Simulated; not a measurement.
Runs of the program on HfTeS. It takes space group P3m1 (No. 156, trigonal). Conventional cell: a = 3.815 Å, b = 3.815 Å, c = 6.606 Å, α = 90.00°, β = 90.00°, γ = 120.00°. Hf (site symmetry 3m) is surrounded by 3 S at 2.54 Å and 3 Te at 2.89 Å. Te (site symmetry 3m) has 3 Hf at 2.89 Å as nearest neighbours. Around S (site symmetry 3m) lie 3 Hf at 2.54 Å. The cell comes from a database or a generator and needn't be the stable form of this composition.

```csv
task,level,potentials or basis,U,k mesh,cutoff (eV),smearing,basis error allowed,mesh quality,gap on the mesh (eV),pressure (GPa),V0 of scaled cells (Å³/atom),B0 (GPa),largest force (eV/Å)
density of states,PBEsol+U,"all-electron LAPW, scalar-relativistic",Hf d U = 6 eV,8 × 8 × 4,233,fermi-dirac 0.05 eV,0.002 eV/atom,not flagged,0.93,(c),-,-,(b)
band structure,PBEsol,"all-electron LAPW, scalar-relativistic",-,8 × 8 × 4,233,fermi-dirac 0.05 eV,0.002 eV/atom,not flagged,-,-1.9,-,-,0.13
equation of state,PBEsol,"all-electron LAPW, scalar-relativistic",-,8 × 8 × 4,-,fermi-dirac 0.05 eV,0.001 eV/atom,not flagged,-,-,(a),76,-
density of states,PBEsol+U,"all-electron LAPW, scalar-relativistic",Hf d U = 8 eV,8 × 8 × 4,233,fermi-dirac 0.05 eV,0.002 eV/atom,not flagged,1.52,6.2,-,-,0.83
single point,PBEsol,"all-electron LAPW, scalar-relativistic",-,5 × 5 × 2,233,fermi-dirac 0.03 eV,0.002 eV/atom,coarse,none,-1.9,-,-,0.19
equation of state,LDA,"all-electron LAPW, scalar-relativistic",-,8 × 8 × 4,-,fermi-dirac 0.05 eV,0.002 eV/atom,not flagged,-,-,26.32,82,-
phonons,PBEsol,"all-electron LAPW, scalar-relativistic",-,8 × 8 × 4,251,fermi-dirac 0.05 eV,0.002 eV/atom,not flagged,none,-,-,-,0.13
density of states,PBEsol,all-electron PAW datasets made for the crystal,-,8 × 8 × 4,380,fermi-dirac 0.05 eV,-,not flagged,none,-1.9,-,-,0.13
```

Alike in all rows: no spin polarisation; cell as given.

Task: Estimate the missing entries.

Result: (a) 27.04; (b) 0.56; (c) 4.0.

Caveats: some runs use coarse meshes; this functional lacks dispersion, which binds the layers, so the pressure and a relaxed spacing across them are unreliable (some runs); U is the effective U less J, on atomic orbitals that reach past the spheres (some runs); spin-orbit coupling is left out, which moves the levels of the heavy elements (some runs); the cell was scaled at fixed shape and fractional positions, which overstates the stiffness of a crystal with free parameters, most of all of layers and chains (some runs); the k mesh is thin for a metal, which can move the energy by tens of meV per atom (some runs); a metal's response needs a denser mesh (some runs); the program warned that the printed levels may be off, so bands, gaps and densities of states are rough (some runs).

A k mesh can miss the band edges, and the runs leave out spin-orbit coupling on Hf, Te.

A gap of «none» marks a metal or a gap under the smearing width.

Not every run made on this cell is shown here.

Time and hardware: 8 timed runs behind this needed 9.6 s to 5 min of wall time each (median 29 s), on 2 threads of various Arm Neoverse and Intel Xeon processors. For example: PBEsol single point (3 atoms), 9.6 s; PBEsol band structure (3 atoms), 35 s; LDA equation of state (3 atoms), 2.8 min; PBEsol equation of state (3 atoms), 3.3 min; PBEsol phonon run, 5 min. Launch command of the longest: `dft run input.yaml --threads 2 --pin off --max-ram 8192MiB --backend cpu --events-out ev --progress --plain --runs-dir out`. The times give a sense of scale, and aren't a controlled comparison. The hosts were shared, so the times are rough. The program was a development build.
